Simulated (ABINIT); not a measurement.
# SrTb (P-6m2) in ABINIT: single point with PBE

Aim: the single point of SrTb with PBE.

All numbers are computed with ABINIT 10.8.3 (patched build); they aren't measurements. Logs are shortened: lines on timing, memory, paths and dates and some standing lists are left out, and cuts for length are marked. The log counts tension as positive stress, the text compression.

### 1 Starting point

It takes space group P-6m2 (No. 187, hexagonal). Conventional cell: a = 3.815 Å, b = 3.815 Å, c = 6.358 Å, α = 90.00°, β = 90.00°, γ = 120.00°. Tb (site symmetry -6m2) has 6 Tb at 3.82 Å and 6 Sr at 3.87 Å as nearest neighbours. Around Sr (site symmetry -6m2) lie 6 Sr at 3.82 Å and 6 Tb at 3.87 Å.

The cell comes from a database or a generator and needn't be the stable form of this composition.

### 2 Single point, PBE, collinear spin, ferromagnetic start

run.abi reads:

```
# Pseudopotentials
pp_dirpath "./"
pseudos "Tb.GGA_PBE-JTH.xml, Sr.GGA_PBE-JTH.xml"

# Structure
acell 3*1.0
rprim
     7.2099250417     0.0000000000     0.0000000000
    -3.6049625209     6.2439782455     0.0000000000
     0.0000000000     0.0000000000    12.0144421736
ntypat 2
znucl 65 38
natom 2
typat 1 2
xcart
    -0.0000000004     4.1626521639     0.0000000000
     3.6049625212     2.0813260816     6.0072210868

# Plane-wave basis
ecut 20.0
pawecutdg 40.0
pawxcdev 0

# k points
kptopt 1
ngkpt 8 8 4
nshiftk 1
shiftk 0.0 0.0 0.0

# Exchange and correlation
ixc 11

# Bands and occupations
nband 23
occopt 3
tsmear 0.05 eV

# Spin
nsppol 2
spinat
     0.0000000000     0.0000000000     7.0000000000
     0.0000000000     0.0000000000     0.0000000000

# SCF cycle
nstep 100
tolvrs 1.0e-9

# Output
iomode 3
prtwf 0
prtden 0
prteig 0
prtebands 0
enunit 2
```

Potentials or basis: JTH PAW PBE v2.0.

Launch:

```bash
> abinit run.abi > log 2>&1
```

run.abo:

```text
.Version 10.8.3 of ABINIT
 Symmetries : space group P-6 m 2 (#187); Bravais hP (primitive hexag.)
================================================================================
 Values of the parameters that define the memory need of the present run
     intxc =       0    ionmov =       0      iscf =      17    lmnmax =      32
     lnmax =       8     mgfft =      50  mpssoang =       4    mqgrid =    3421
     natom =       2  nloc_mem =       2    nspden =       2   nspinor =       1
    nsppol =       2      nsym =      12    n1xccc =       1    ntypat =       2
    occopt =       3   xclevel =       2
       mpw =        2332          nfft =       45000          nkpt =          30
 PAW method is used; the additional fine FFT grid is defined by:
   mgfftf=        72    nfftf =    145800
================================================================================
================================================================================

--------------------------------------------------------------------------------
------------- Echo of variables that govern the present computation ------------
--------------------------------------------------------------------------------
 -outvars: echo values of preprocessed input variables --------
            acell      1.0000000000E+00  1.0000000000E+00  1.0000000000E+00 Bohr
              amu      1.58925340E+02  8.76200000E+01
             ecut      2.00000000E+01 Hartree
           enunit           2
              ixc          11
         kptrlatt        8    0    0      0    8    0      0    0    4
          kptrlen      4.80577687E+01
            natom           2
            nband          23
            ngfft          30      30      50
          ngfftdg          45      45      72
             nkpt          30
           nspden           2
           nsppol           2
            nstep         100
             nsym          12
           ntypat           2
           occopt           3
        pawecutdg      4.00000000E+01 Hartree
         pawxcdev           0
           prtden           0
        prtebands           0
           prteig           0
            prtwf           0
            rprim      7.2099250417E+00  0.0000000000E+00  0.0000000000E+00
                      -3.6049625209E+00  6.2439782455E+00  0.0000000000E+00
                       0.0000000000E+00  0.0000000000E+00  1.2014442174E+01
          spgroup         187
           spinat      0.0000000000E+00  0.0000000000E+00  7.0000000000E+00
                       0.0000000000E+00  0.0000000000E+00  0.0000000000E+00
           tolvrs      1.00000000E-09
           tsmear      1.83746611E-03 Hartree
            typat      1  2
           useylm           1
           xangst     -2.1167103495E-10  2.2027806606E+00  0.0000000000E+00
                       1.9076640107E+00  1.1013903303E+00  3.1788844978E+00
            xcart     -4.0000028484E-10  4.1626521639E+00  0.0000000000E+00
                       3.6049625205E+00  2.0813260821E+00  6.0072210868E+00
             xred      3.3333333330E-01  6.6666666670E-01  0.0000000000E+00
                       6.6666666663E-01  3.3333333337E-01  5.0000000000E-01
            znucl       65.00000   38.00000

================================================================================

 chkinp: Checking input parameters for consistency.

================================================================================
== DATASET  1 ==================================================================

--- !DatasetInfo
iteration_state: {dtset: 1, }
dimensions: {natom: 2, nkpt: 30, mband: 23, nsppol: 2, nspinor: 1, nspden: 2, mpw: 2332, }
cutoff_energies: {ecut:  20.0, pawecutdg:  40.0, }
electrons: {nelect:   2.90000000E+01, charge:   0.00000000E+00, occopt:   3.00000000E+00, tsmear:   1.83746611E-03, }
meta: {optdriver: 0, ionmov: 0, optcell: 0, iscf: 17, paral_kgb: 0, }
...

 Exchange-correlation functional for the present dataset will be:
  GGA: Perdew-Burke-Ernzerhof functional - ixc=11
  J.P.Perdew, K.Burke, M.Ernzerhof, PRL 77, 3865 (1996)

 Real(R)+Recip(G) space primitive vectors, cartesian coordinates (Bohr,Bohr^-1):
 R(1)=  7.2099250  0.0000000  0.0000000  G(1)=  0.1386977  0.0800772  0.0000000
 R(2)= -3.6049625  6.2439782  0.0000000  G(2)=  0.0000000  0.1601543  0.0000000
 R(3)=  0.0000000  0.0000000 12.0144422  G(3)=  0.0000000  0.0000000  0.0832332
 Unit cell volume ucvol=  5.4087355E+02 bohr^3
 Angles (23,13,12)=  9.00000000E+01  9.00000000E+01  1.20000000E+02 degrees

 Coarse grid specifications (used for wave-functions):

 getcut: wavevector=  0.0000  0.0000  0.0000  ngfft=  30  30  50
         ecut(hartree)=     20.000   => boxcut(ratio)=   2.06722

 Fine grid specifications (used for densities):

 getcut: wavevector=  0.0000  0.0000  0.0000  ngfft=  45  45  72
         ecut(hartree)=     40.000   => boxcut(ratio)=   2.10491

--- Pseudopotential description ------------------------------------------------
- pspini: atom type   1  psp file is ./Tb.GGA_PBE-JTH.xml
 Pseudopotential format is: paw10
 basis_size (lnmax)=  8 (lmn_size= 32), orbitals=   0   0   1   1   2   2   3   3
 Spheres core radius: rc_sph= 2.50265922
 Shapefunction is SIN type: shapef(r)=[sin(pi*r/rshp)/(pi*r/rshp)]**2
 Radius for shape functions =  2.31081678
[... 66 lines left out ...]
- [ -2.43058136E-05,   8.93434078E-14,   0.00000000E+00, ]
- [  8.93434078E-14,  -2.43058136E-05,   0.00000000E+00, ]
- [  0.00000000E+00,   0.00000000E+00,  -2.93905663E-05, ]
pressure_GPa:   7.6497E-01
xred      :
- [  3.3333E-01,   6.6667E-01,   0.0000E+00, Tb]
- [  6.6667E-01,   3.3333E-01,   5.0000E-01, Sr]
cartesian_forces: # hartree/bohr
- [ -0.00000000E+00,  -0.00000000E+00,  -0.00000000E+00, ]
- [ -0.00000000E+00,  -0.00000000E+00,  -0.00000000E+00, ]
force_length_stats: {min:   0.00000000E+00, max:   0.00000000E+00, mean:   0.00000000E+00, }
...

 Integrated electronic and magnetization densities in atomic spheres:
 ------------------------------------------------------------------------------------------------------------
 Radius=ratsph(iatom), smearing ratsm=  0.0000. Diff(up-dn)=approximate z local magnetic moment.
    Atom    Radius    up_density   dn_density  Total(up+dn)  Diff(up-dn)
    1 Tb   2.50266    11.172207     5.265514     16.437720     5.906693
    2 Sr   2.20670     3.653849     3.640838      7.294687     0.013011
 ------------------------------------------------------------------------------------------------------------
  Sum:                14.826056     8.906351     23.732407     5.919705
 Total magnetization (from the atomic spheres):                5.919705
 Total magnetization (exact up - dn):                          6.335448

================================================================================

 ----iterations are completed or convergence reached----

 Mean square residual over all n,k,spin=   52.424E-09; max=  62.283E-06
 reduced coordinates (array xred) for    2 atoms
       0.333333333301      0.666666666704      0.000000000000
       0.666666666634      0.333333333371      0.500000000000
 rms dE/dt=  0.0000E+00; max dE/dt=  0.0000E+00; dE/dt below (all hartree)
    1       0.000000000000      0.000000000000      0.000000000000
    2       0.000000000000      0.000000000000      0.000000000000

 cartesian coordinates (angstrom) at end:
    1     -0.00000000021167     2.20278066055755     0.00000000000000
    2      1.90766401069622     1.10139033034051     3.17888449783392

 cartesian forces (hartree/bohr) at end:
    1     -0.00000000000000    -0.00000000000000    -0.00000000000000
    2     -0.00000000000000    -0.00000000000000    -0.00000000000000
 frms,max,avg= 0.0000000E+00 0.0000000E+00   0.000E+00  0.000E+00  0.000E+00 h/b

 cartesian forces (eV/Angstrom) at end:
    1     -0.00000000000000    -0.00000000000000    -0.00000000000000
    2     -0.00000000000000    -0.00000000000000    -0.00000000000000
 frms,max,avg= 0.0000000E+00 0.0000000E+00   0.000E+00  0.000E+00  0.000E+00 e/A
 length scales=  1.000000000000  1.000000000000  1.000000000000 bohr
              =  0.529177210544  0.529177210544  0.529177210544 angstroms
 Fermi (or HOMO) energy (hartree) =   0.11988   Average Vxc (hartree)=  -0.31923
 Magnetization (Bohr magneton)=  6.33544981E+00
 Total spin up =  1.76677249E+01   Total spin down =  1.13322751E+01
 Eigenvalues (hartree) for nkpt=  30  k points, SPIN UP:
 kpt#   1, nband= 23, wtk=  0.00391, kpt=  0.0000  0.0000  0.0000 (reduced coord)
  -1.59330   -1.19509   -0.73934   -0.72571   -0.72571   -0.53431   -0.52750   -0.52750
  -0.04220   -0.03895   -0.03895   -0.03593   -0.03525   -0.03525   -0.02788   -0.01463
   0.05837    0.13632    0.18095    0.18095    0.19240    0.22860    0.22860
      occupation numbers for kpt#   1
   1.00000    1.00000    1.00000    1.00000    1.00000    1.00000    1.00000    1.00000
   1.00000    1.00000    1.00000    1.00000    1.00000    1.00000    1.00000    1.00000
   1.00000    0.00013    0.00000    0.00000    0.00000    0.00000    0.00000
 prteigrs : prtvol=0 or 1, do not print more k-points.

 Eigenvalues (hartree) for nkpt=  30  k points, SPIN DOWN:
 kpt#   1, nband= 23, wtk=  0.00391, kpt=  0.0000  0.0000  0.0000 (reduced coord)
  -1.49653   -1.19464   -0.66731   -0.65337   -0.65337   -0.53305   -0.52722   -0.52722
  -0.02774    0.07150    0.11585    0.12065    0.12423    0.12423    0.12908    0.12908
   0.15083    0.15219    0.20767    0.21048    0.21048    0.23982    0.23982
      occupation numbers for kpt#   1
   1.00000    1.00000    1.00000    1.00000    1.00000    1.00000    1.00000    1.00000
   1.00000    1.00000    0.89979    0.39617    0.08566    0.08566    0.00666    0.00666
   0.00000    0.00000    0.00000    0.00000    0.00000    0.00000    0.00000
 prteigrs : prtvol=0 or 1, do not print more k-points.

 Fermi (or HOMO) energy (eV) =   3.26206   Average Vxc (eV)=  -8.68663
 Eigenvalues (   eV  ) for nkpt=  30  k points, SPIN UP:
 kpt#   1, nband= 23, wtk=  0.00391, kpt=  0.0000  0.0000  0.0000 (reduced coord)
 -43.35596  -32.52012  -20.11844  -19.74747  -19.74747  -14.53944  -14.35407  -14.35407
  -1.14827   -1.05980   -1.05980   -0.97766   -0.95925   -0.95925   -0.75873   -0.39819
   1.58823    3.70933    4.92383    4.92383    5.23548    6.22063    6.22063
 prteigrs : prtvol=0 or 1, do not print more k-points.

 Eigenvalues (   eV  ) for nkpt=  30  k points, SPIN DOWN:
 kpt#   1, nband= 23, wtk=  0.00391, kpt=  0.0000  0.0000  0.0000 (reduced coord)
 -40.72257  -32.50794  -18.15855  -17.77907  -17.77907  -14.50507  -14.34642  -14.34642
  -0.75489    1.94564    3.15231    3.28313    3.38045    3.38045    3.51232    3.51232
   4.10431    4.14125    5.65101    5.72740    5.72740    6.52572    6.52572
 prteigrs : prtvol=0 or 1, do not print more k-points.

--- !EnergyTerms
iteration_state     : {dtset: 1, }
comment             : Components of total free energy in Hartree
kinetic             :  2.11001158594401E+01
hartree             :  4.74029694949576E+01
xc                  : -1.25367387514835E+01
Ewald energy        : -9.72015758094195E+01
psp_core            :  6.04776467173559E+00
local_psp           : -1.09587702174679E+02
PAW spherical_terms : -1.65033089849058E+01
internal            : -1.61278475694355E+02
'-kT*entropy'       : -4.59605232181019E-03
total_energy        : -1.61283071746676E+02
total_energy_eV     : -4.38873596023708E+03
...

--- !EnergyTermsDC
iteration_state     : {dtset: 1, }
comment             : '"Double-counting" decomposition of free energy'
band_energy         : -1.25803669730788E+01
Ewald energy        : -9.72015758094195E+01
psp_core            :  6.04776467173559E+00
xc_dc               : -4.57359800240105E+01
PAW spherical_terms : -1.18083160731410E+01
internal            : -1.61278474207914E+02
'-kT*entropy'       : -4.59605232181019E-03
total_energy_dc     : -1.61283070260236E+02
total_energy_dc_eV  : -4.38873591978897E+03
...

--- !EnergyTermsWithPAWCore
iteration_state     : {dtset: 1, }
comment             : 'Components of total free energy, including PAW core contributions'
Total energy        : -1.48887691381865E+04
Total energy DC     : -1.48887691367000E+04
Total energy (eV)   : -4.05144047746434E+05
Total energy DC (eV): -4.05144047705985E+05
...

 Cartesian components of stress tensor (hartree/bohr^3)
  sigma(1 1)= -2.43058136E-05  sigma(3 2)=  0.00000000E+00
  sigma(2 2)= -2.43058136E-05  sigma(3 1)=  0.00000000E+00
  sigma(3 3)= -2.93905663E-05  sigma(2 1)=  8.93434078E-14

-Cartesian components of stress tensor (GPa)         [Pressure=  7.6497E-01 GPa]
- sigma(1 1)= -7.15101725E-01  sigma(3 2)=  0.00000000E+00
- sigma(2 2)= -7.15101726E-01  sigma(3 1)=  0.00000000E+00
- sigma(3 3)= -8.64700313E-01  sigma(2 1)=  2.62857381E-09

== END DATASET(S) ==============================================================
================================================================================

 -outvars: echo values of variables after computation  --------
            acell      1.0000000000E+00  1.0000000000E+00  1.0000000000E+00 Bohr
           etotal     -1.6128307026E+02
            fcart     -0.0000000000E+00 -0.0000000000E+00 -0.0000000000E+00
                      -0.0000000000E+00 -0.0000000000E+00 -0.0000000000E+00
            rprim      7.2099250417E+00  0.0000000000E+00  0.0000000000E+00
                      -3.6049625209E+00  6.2439782455E+00  0.0000000000E+00
                       0.0000000000E+00  0.0000000000E+00  1.2014442174E+01
           strten     -2.4305813600E-05 -2.4305813623E-05 -2.9390566260E-05
                       0.0000000000E+00  0.0000000000E+00  8.9343407756E-14
           xangst     -2.1167103495E-10  2.2027806606E+00  0.0000000000E+00
                       1.9076640107E+00  1.1013903303E+00  3.1788844978E+00
             xred      3.3333333330E-01  6.6666666670E-01  0.0000000000E+00
                       6.6666666663E-01  3.3333333337E-01  5.0000000000E-01
 Calculation completed.
```

Wall time 7.3 min (1 thread of Arm Neoverse V2, shared host); peak memory 0.24 GiB.

What came out:

- Free energy: -4388.7359 eV
- Pressure: 0.8 GPa
- Band gap on the k mesh: none (metal or under the smearing width)
- Net moment: 6.34 μB per cell
- Site moments: Tb +5.91; Sr +0.01 μB
- Valence electrons inside the program's atomic spheres: Tb 16.44; Sr 7.29

Levels at points of the mesh, in eV from the Fermi level:
Spin up:
| k point | band 13 | band 14 | band 15 | band 16 | band 17 | band 18 | band 19 | band 20 | band 21 | band 22 |
| --- | --- | --- | --- | --- | --- | --- | --- | --- | --- | --- |
| (0.00, 0.00, 0.00) | -4.22 | -4.22 | -4.02 | -3.66 | -1.67 | 0.45 | 1.66 | 1.66 | 1.97 | 2.96 |
| (0.50, 0.00, 0.00) | -4.21 | -4.09 | -3.58 | -1.58 | -0.69 | -0.59 | 0.09 | 1.37 | 1.85 | 2.10 |
| (0.00, 0.00, 0.50) | -4.22 | -4.02 | -3.67 | -3.54 | -2.76 | 0.50 | 1.48 | 1.58 | 1.58 | 2.45 |
| (0.50, 0.00, 0.50) | -4.21 | -4.09 | -3.58 | -1.57 | -1.22 | 0.03 | 0.50 | 1.04 | 1.76 | 2.42 |
Spin down:
```
           k point  band 8  band 9  band 10  band 11  band 12  band 13  band 14  band 15
(0.00, 0.00, 0.00)  -17.61   -4.02    -1.32    -0.11     0.02     0.12     0.12     0.25
(0.50, 0.00, 0.00)  -17.71   -1.05    -0.50    -0.22     0.02     0.07     0.11     0.12
(0.00, 0.00, 0.50)  -17.61   -2.95    -2.64    -0.11     0.01     0.12     0.12     0.26
(0.50, 0.00, 0.50)  -17.71   -1.09    -0.92     0.02     0.05     0.07     0.10     0.19
```

Caveat: the magnetic or orbital state may not be the lowest; spin-orbit coupling is left out, which moves the levels of the heavy elements; without U or exact exchange the f levels are misplaced, which can close gaps and shift moments and volumes. The state reached can hang on the start; a lower one may exist.

### 3 The reference run

An earlier run on the cell as given: functional PBE; potentials or basis JTH PAW PBE v2.0; cutoff 544 eV; k mesh 8 × 8 × 4; occupations fermi-dirac, width 0.05 eV; collinear spin, ferromagnetic start; starting moments [6.0, 0.0] μB.

* Pressure: 1.4 GPa
* Band gap on the k mesh: none (metal or under the smearing width)
* Net moment: 0.13 μB per cell
* Site moments: Tb +0.10; Sr -0.01 μB
* Valence electrons inside the program's atomic spheres: Tb 16.53; Sr 7.29
